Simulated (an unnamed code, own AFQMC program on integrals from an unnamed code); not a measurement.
# ZrC+ (quartet): AFQMC on the coupled-cluster ladder, def2-SVP

Aim: compute ZrC+ (quartet) with auxiliary-field quantum Monte Carlo on the same integrals as coupled cluster, and set the energies side by side.

Program: unnamed code, Gaussian basis, and an in-house AFQMC program on its integrals; all values are calculated. Level of theory: def2-SVP, frozen cores. These are calculated values, not measurements.

The runs, in order: PBE (unrestricted); r2SCAN (unrestricted); PBE0 (unrestricted); B3LYP (unrestricted); wB97M-V (unrestricted); B2PLYP (unrestricted); CCSD(T) on UHF; CCSDT(Q) on UHF; CCSD(T) on UHF; CCSD(T) on UHF; Phaseless AFQMC, CISD trial on UHF; Phaseless AFQMC, single-determinant trial on UHF; Free-projection AFQMC, CISD trial on UHF.

4 further runs of the same task are left out: 4 that didn't finish.

## Step 1: The geometry

The geometry is a PBE0/def2-TZVP stationary point (not a proven minimum) of the parent state, kept for this charge and spin. No spin-orbit coupling is included. Elements past krypton take def2 core potentials.

2 atoms, charge 1, spin multiplicity 4.

Atoms are counted from 1 here; the program's logs count them from 0.

Bond lengths: Zr1–C2 1.755 Å.

## Step 2: PBE (unrestricted)

in.yaml reads:

```yaml
crystal:
  periodic: [false, false, false]
  atoms:
    - {symbol: Zr, position_ang: [0.000000, 0.000000, 0.000000]}
    - {symbol: C, position_ang: [0.000000, 0.000000, 1.754600]}
basis:
  gaussian: {orbitals: def2-SVP}
total_charge: 1
magnetization: {spin_polarized: true, initial_magnetization: 3}
hamiltonian: {xc: {name: PBE}}
output: {orbitals: {seedname: orbitals}}
```

Command:

```sh
$ dft run in.yaml --threads 1 --pin off --events-out ev --progress --plain --max-ram 1843MiB
```

Log:

```text
Functional definition: PBE
  name "PBE"
  cite "Perdew, Burke & Ernzerhof, Phys. Rev. Lett. 77, 3865 (1996) doi:10.1103/PhysRevLett.77.3865"
  parent pbe
  parameter kappa = 0.804
  parameter beta = 0.06672455060314922
  exchange = pbe_x(kappa = kappa, mu = beta*pi^2/3)
  correlation = pbe_c(beta = beta)
436 factors; their error is unknown
mean field evaluation 1: about -2286.2395 eV, gradient 5.0e1 eV
mean field evaluation 2: about -2175.6485 eV, gradient 1.1e2 eV
mean field evaluation 4: about -2293.5695 eV, gradient 3.4e1 eV
mean field evaluation 8: about -2300.7438 eV, gradient 8.3e-2 eV
mean field evaluation 16: about -2300.7295 eV, gradient 1.6e-5 eV
mean field evaluation 32: about -2300.7295 eV, gradient 3.7e-3 eV
mean field evaluation 64: about -2300.5277 eV, gradient 4.4e0 eV
mean field evaluation 96: about -2300.7295 eV, gradient 1.6e-5 eV
mean field -2300.72945109 eV, -84.5502478371 hartree, gradient 1.6e-5 eV, S^2 3.754043; 9 other end points of the search recorded, 0 dependent functions left out
reference -2300.72950838 eV, -84.5502499426 hartree; 10, 7 occupied and 35, 38 virtual orbitals, 436 factors
Total energy: -2300.72950838 eV, -84.5502499426 hartree
```

Run time: 7.5 s. Hardware: 1 thread of Arm Neoverse V1, shared host; peak memory 0.26 GiB.

From the report: ⟨S²⟩ of the determinant 3.754 (pure quartet: 3.75).

## Step 3: r2SCAN (unrestricted)

in.yaml: that of step 2 with these lines changed.

```diff
@@ -9,3 +9,2 @@
 magnetization: {spin_polarized: true, initial_magnetization: 3}
-hamiltonian: {xc: {name: PBE}}
-output: {orbitals: {seedname: orbitals}}
+hamiltonian: {xc: {name: r2SCAN}}
```

Launched as before.

Log, shortened:

```text
Functional definition: r2SCAN
  name "r2SCAN"
  cite "Furness, Kaplan, Ning, Perdew & Sun, J. Phys. Chem. Lett. 11, 8208 (2020) doi:10.1021/acs.jpclett.0c02405"
  cite "Furness, Kaplan, Ning, Perdew & Sun, J. Phys. Chem. Lett. 11, 9248 (2020) doi:10.1021/acs.jpclett.0c03077"
  parent r2scan
[...]
436 factors; their error is unknown
[...]
mean field -2301.78059832 eV, -84.5888767852 hartree, gradient 7.8e-6 eV, S^2 3.759425; 9 other end points of the search recorded, 0 dependent functions left out
reference -2301.78062039 eV, -84.5888775966 hartree; 10, 7 occupied and 35, 38 virtual orbitals, 436 factors
Total energy: -2301.78062039 eV, -84.5888775966 hartree
```

Run time: 16 s. Hardware: 1 thread of Arm Neoverse V1, shared host; peak memory 0.26 GiB.

From the report: ⟨S²⟩ of the determinant 3.759 (pure quartet: 3.75).

## Step 4: PBE0 (unrestricted)

in.yaml: that of step 3 with these lines changed.

```diff
@@ -9,2 +9,3 @@
 magnetization: {spin_polarized: true, initial_magnetization: 3}
-hamiltonian: {xc: {name: r2SCAN}}
+hamiltonian: {xc: {name: PBE0}}
+output: {orbitals: {seedname: orbitals}}
```

Same command.

Log, shortened:

```text
Functional definition: PBE0
  name "PBE0"
  cite "Adamo & Barone, J. Chem. Phys. 110, 6158 (1999) doi:10.1063/1.478522"
  cite "Perdew, Burke & Ernzerhof, Phys. Rev. Lett. 77, 3865 (1996) doi:10.1103/PhysRevLett.77.3865"
  parent pbe
[...]
474 factors; integrals over basis functions are off by at most 1.1e-3 eV
[...]
mean field -2300.17334495 eV, -84.5298113136 hartree, gradient 1.3e-5 eV, S^2 3.756713; 4 other end points of the search recorded, 0 dependent functions left out
reference -2300.17338657 eV, -84.5298128428 hartree; 10, 7 occupied and 35, 38 virtual orbitals, 474 factors
Total energy: -2300.17338657 eV, -84.5298128428 hartree
```

Run time: 4.1 s. Hardware: 1 thread of Arm Neoverse V1, shared host; peak memory 0.26 GiB.

From the report: ⟨S²⟩ of the determinant 3.757 (pure quartet: 3.75).

## Step 5: B3LYP (unrestricted)

in.yaml: that of step 4 with these lines changed.

```diff
@@ -9,3 +9,2 @@
 magnetization: {spin_polarized: true, initial_magnetization: 3}
-hamiltonian: {xc: {name: PBE0}}
-output: {orbitals: {seedname: orbitals}}
+hamiltonian: {xc: {name: B3LYP}}
```

Same command.

Log, shortened:

```text
Functional definition: B3LYP
  name "B3LYP"
  cite "Stephens, Devlin, Chabalowski & Frisch, J. Phys. Chem. 98, 11623 (1994) doi:10.1021/j100096a001"
  cite "Becke, Phys. Rev. A 38, 3098 (1988) doi:10.1103/PhysRevA.38.3098"
  cite "Lee, Yang & Parr, Phys. Rev. B 37, 785 (1988) doi:10.1103/PhysRevB.37.785"
  cite "Vosko, Wilk & Nusair, Can. J. Phys. 58, 1200 (1980) doi:10.1139/p80-159"
[...]
474 factors; integrals over basis functions are off by at most 1.1e-3 eV
[...]
mean field -2302.07753058 eV, -84.5997888447 hartree, gradient 1.2e-5 eV, S^2 3.756147; 4 other end points of the search recorded, 0 dependent functions left out
reference -2302.07775801 eV, -84.5997972026 hartree; 10, 7 occupied and 35, 38 virtual orbitals, 474 factors
Total energy: -2302.07775801 eV, -84.5997972026 hartree
```

It took 3.6 s on 1 thread of Arm Neoverse V1, shared host; peak memory 0.26 GiB.

From the report: ⟨S²⟩ of the determinant 3.756 (pure quartet: 3.75).

## Step 6: wB97M-V (unrestricted)

in.yaml: that of step 5 with these lines changed.

```diff
@@ -9,2 +9,3 @@
 magnetization: {spin_polarized: true, initial_magnetization: 3}
-hamiltonian: {xc: {name: B3LYP}}
+hamiltonian: {xc: {name: wB97M-V}}
+output: {orbitals: {seedname: orbitals}}
```

Launched as before.

Log, shortened:

```text
Functional definition: wB97M-V
  name "wB97M-V"
  cite "Mardirossian & Head-Gordon, J. Chem. Phys. 144, 214110 (2016) doi:10.1063/1.4952647"
  cite "Becke, J. Chem. Phys. 107, 8554 (1997) doi:10.1063/1.475007"
  cite "Vydrov & Van Voorhis, J. Chem. Phys. 133, 244103 (2010) doi:10.1063/1.3521275"
  # Of w^i u^j: cxij and so on, Table III.
[...]
  gx(w, u) = 1 - cx + cx01*u + cx10*w
  gss(w, u) = css00 + css04*u^4 + css10*w + css20*w^2 + css43*w^4*u^3
  gos(w, u) = cos00 + cos10*w + (cos20 + cos21*u)*w^2 + (cos60 + cos61*u)*w^6
[...]
      + integral(e_c_pw_mod_opposite_spin*gos(b97_w_opposite, b97_u_opposite)) + vv10(b, c)
465 factors; their error is unknown
118 factors; integrals over basis functions are off by at most 7.1e-5 eV
[...]
mean field -2299.02680138 eV, -84.4876766145 hartree, gradient 7.7e-6 eV, S^2 3.760192; 4 other end points of the search recorded, 0 dependent functions left out
reference -2299.02686638 eV, -84.4876790033 hartree; 10, 7 occupied and 35, 38 virtual orbitals, 465 factors
Total energy: -2299.02686638 eV, -84.4876790033 hartree
```

Run time: 21 s. Hardware: 1 thread of Arm Neoverse V1, shared host; peak memory 0.26 GiB.

From the report: ⟨S²⟩ of the determinant 3.760 (pure quartet: 3.75).

## Step 7: B2PLYP (unrestricted)

in.yaml: that of step 6 with these lines changed.

```diff
@@ -9,3 +9,3 @@
 magnetization: {spin_polarized: true, initial_magnetization: 3}
-hamiltonian: {xc: {name: wB97M-V}}
-output: {orbitals: {seedname: orbitals}}
+hamiltonian: {xc: {name: B2PLYP}}
+correlation: {electrons: outside_noble_gas}
```

Same command.

Log, shortened:

```text
Functional definition: B2PLYP
  name "B2PLYP"
  cite "Grimme, J. Chem. Phys. 124, 034108 (2006) doi:10.1063/1.2148954"
  cite "Becke, Phys. Rev. A 38, 3098 (1988) doi:10.1103/PhysRevA.38.3098"
  cite "Lee, Yang & Parr, Phys. Rev. B 37, 785 (1988) doi:10.1103/PhysRevB.37.785"
[...]
474 factors; integrals over basis functions are off by at most 1.1e-3 eV
[...]
mean field -2294.89801984 eV, -84.3359466914 hartree, gradient 1.9e-6 eV, S^2 3.763382; 8 other end points of the search recorded, 0 dependent functions left out
5 core orbitals not correlated: weight in the atoms' cores, before any rotation towards them, 0.982 or more for the frozen orbitals, at most 0.012 for the correlated occupied ones
reference -2294.89816162 eV, -84.3359519018 hartree; 5, 2 occupied and 35, 38 virtual orbitals, 474 factors
second order -5.26631568 eV of doubles, -0.00000000 eV of singles
Total energy: -2296.32006686 eV, -84.3882059553 hartree
```

Run time: 10 s. Hardware: 1 thread of Arm Neoverse V1, shared host; peak memory 0.26 GiB.

From the report: ⟨S²⟩ of the determinant 3.763 (pure quartet: 3.75).

## Step 8: CCSD(T) on UHF

in.yaml: that of step 7 with these lines changed.

```diff
@@ -9,3 +9,2 @@
 magnetization: {spin_polarized: true, initial_magnetization: 3}
-hamiltonian: {xc: {name: B2PLYP}}
-correlation: {electrons: outside_noble_gas}
+correlation: {method: ccsd_t, electrons: outside_noble_gas, hamiltonian_folder: ham}
```

Same command.

Log, shortened:

```text
Functional definition: HF
  name "HF"
  cite "Fock, Z. Phys. 61, 126 (1930) doi:10.1007/BF01340294"
  parent pbe
[...]
474 factors; integrals over basis functions are off by at most 1.1e-3 eV
[...]
mean field -2283.18874761 eV, -83.9056388739 hartree, gradient 1.8e-6 eV, S^2 3.871060; 28 other end points of the search recorded, 0 dependent functions left out
determinant -2283.18874761 eV, -83.9056388739 hartree, with singles and doubles -2287.41727766 eV, -84.0610344870 hartree
determinant -2283.09777839 eV, -83.9022958166 hartree, with singles and doubles -2287.34386876 eV, -84.0583367596 hartree
determinant -2282.60533752 eV, -83.8841989485 hartree, with singles and doubles -2286.96629073 eV, -84.0444610229 hartree
determinant -2282.41447326 eV, -83.8771848162 hartree, with singles and doubles -2286.54713813 eV, -84.0290574489 hartree
[...]
determinant -2279.95833407 eV, -83.7869233656 hartree, with singles and doubles -2283.94415468 eV, -83.9333995715 hartree
determinant -2283.18874761 eV, -83.9056388739 hartree, with singles and doubles -2287.42164737 eV, -84.0611950707 hartree
determinant -2283.09777839 eV, -83.9022958166 hartree, with singles and doubles -2287.34848677 eV, -84.0585064684 hartree
determinant -2282.60533752 eV, -83.8841989485 hartree, with singles and doubles -2286.96907473 eV, -84.0445633329 hartree
5 core orbitals not correlated: weight in the atoms' cores, before any rotation towards them, 0.975 or more for the frozen orbitals, at most 0.016 for the correlated occupied ones
reference -2283.18874761 eV, -83.9056388739 hartree; 5, 2 occupied and 35, 38 virtual orbitals, 474 factors
second order -3.68903079 eV of doubles, -0.00000000 eV of singles
cycle   1  -4.23289997 eV  change   -2.2e-7 eV  update   3.9e-6
perturbative correction -0.21579704 eV, -0.0079303949 hartree
Total energy: -2287.63744462 eV, -84.0691254736 hartree
```

Wall time 13 s (1 thread of Arm Neoverse V1, shared host); peak memory 0.26 GiB.

From the report: ⟨S²⟩ of the determinant 3.871 (pure quartet: 3.75); correlation -4.4487 eV; T1 0.054; largest double amplitude 0.08.

This run also writes the integrals to the folder ham.

## Step 9: CCSDT(Q) on UHF

in.yaml: that of step 8 with these lines changed.

```diff
@@ -9,2 +9,2 @@
 magnetization: {spin_polarized: true, initial_magnetization: 3}
-correlation: {method: ccsd_t, electrons: outside_noble_gas, hamiltonian_folder: ham}
+correlation: {method: ccsdt_q, electrons: outside_noble_gas}
```

Launched as before.

Log, shortened:

```text
Functional definition: HF
  name "HF"
  cite "Fock, Z. Phys. 61, 126 (1930) doi:10.1007/BF01340294"
  parent pbe
[...]
802 factors; integrals over basis functions are off by at most 1.9e-7 eV
[...]
mean field -2283.18877891 eV, -83.9056400241 hartree, gradient 3.9e-6 eV, S^2 3.871058; 28 other end points of the search recorded, 0 dependent functions left out
determinant -2283.18877891 eV, -83.9056400241 hartree, with singles and doubles -2287.41731197 eV, -84.0610357477 hartree
determinant -2283.09781161 eV, -83.9022970375 hartree, with singles and doubles -2287.34390426 eV, -84.0583380641 hartree
determinant -2282.60536532 eV, -83.8841999700 hartree, with singles and doubles -2286.96632509 eV, -84.0444622856 hartree
determinant -2282.41451495 eV, -83.8771863484 hartree, with singles and doubles -2286.54712033 eV, -84.0290567948 hartree
[...]
determinant -2279.95836364 eV, -83.7869244524 hartree, with singles and doubles -2283.94418265 eV, -83.9334005995 hartree
determinant -2283.18877891 eV, -83.9056400241 hartree, with singles and doubles -2287.42168155 eV, -84.0611963269 hartree
determinant -2283.09781161 eV, -83.9022970375 hartree, with singles and doubles -2287.34852235 eV, -84.0585077759 hartree
determinant -2282.60536532 eV, -83.8841999700 hartree, with singles and doubles -2286.96910510 eV, -84.0445644491 hartree
5 core orbitals not correlated: weight in the atoms' cores, before any rotation towards them, 0.975 or more for the frozen orbitals, at most 0.016 for the correlated occupied ones
reference -2283.18877891 eV, -83.9056400241 hartree; 5, 2 occupied and 35, 38 virtual orbitals, 802 factors
second order -3.68904046 eV of doubles, -0.00000000 eV of singles
cycle   1  -3.87382032 eV  change   -1.8e-1 eV  update   1.0e-1
[...]
cycle  41  -4.49078808 eV  change    1.1e-7 eV  update   7.2e-7
perturbative correction -0.02274864 eV, -0.0008359971 hartree
Total energy: -2287.70231563 eV, -84.0715094391 hartree
```

Run time: 37 s. Hardware: 1 thread of Arm Neoverse V1, shared host; peak memory 0.26 GiB.

From the report: ⟨S²⟩ of the determinant 3.871 (pure quartet: 3.75); correlation -4.5135 eV; T1 0.057; largest double amplitude 0.18.

(Part 1 of 2 ends here.)
